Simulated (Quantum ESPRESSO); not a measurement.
Set up this calculation in Quantum ESPRESSO 7.5, as the native input.

| Quantity | Value |
| --- | --- |
| Task | single point |
| Functional | PBE |
| Potentials or basis | SG15 PBE 1.2 |
| Cutoff | 1197 eV |
| Density cutoff | 4789 eV |
| k mesh | 4 × 4 × 4 |
| Occupations | fermi-dirac, width 0.05 eV |
| Spin | no spin polarisation |
| Mixing beta | 0.5 |
| Most SCF iterations | 120 |
| SCF threshold | 6e-10 Ry |

The system is CSO.

```
S O C
1.0
     3.29399    1.90179    2.02352
    -3.29399    1.90179    2.02352
     0.00000   -3.80357    2.02352
S O C
1 1 1
Cartesian
  0.0000 0.0000 3.2842
  0.0000 0.0000 6.0189
  0.0000 0.0000 4.8425
```

The cell comes from a database or a generator and needn't be the stable form of this composition.

One way to write it, as run:

pw.in

```
&CONTROL
  calculation = 'scf'
  prefix = 'pwscf'
  outdir = './tmp'
  pseudo_dir = './pseudo'
  tprnfor = .true.
  tstress = .true.
  disk_io = 'nowf'
/
&SYSTEM
  ibrav = 0
  nat = 3
  ntyp = 3
  ecutwfc = 88
  nbnd = 14
  occupations = 'smearing'
  smearing = 'fd'
  degauss = 0.00367493
/
&ELECTRONS
  conv_thr = 6d-10
  electron_maxstep = 120
  mixing_beta = 0.5
/
ATOMIC_SPECIES
S     32.0600 S_ONCV_PBE-1.2.upf
O     15.9990 O_ONCV_PBE-1.2.upf
C     12.0110 C_ONCV_PBE-1.2.upf
CELL_PARAMETERS angstrom
   3.2939890256    1.9017854506    2.0235195782
  -3.2939890256    1.9017854506    2.0235195782
   0.0000000000   -3.8035709013    2.0235195782
ATOMIC_POSITIONS crystal
S      0.5410040000    0.5410040000    0.5410040000
O      0.9914930000    0.9914930000    0.9914930000
C      0.7977030000    0.7977030000    0.7977030000
K_POINTS automatic
4 4 4 0 0 0
```

Potentials or basis: SG15 PBE 1.2.

Run with:

```sh
$ OMP_NUM_THREADS=1 mpirun -n 4 pw.x -nk 2 -in pw.in > pw.out
```

It gave:

The pressure is -0.1 GPa, the largest force is 1.105 eV/Å and the band gap on the k mesh is 4.97 eV, indirect (least direct gap 5.08 eV).


Wall time 6.2 s on 4 MPI ranks on Arm Neoverse V2, with other jobs on the host, peak memory 0.28 GiB a rank.
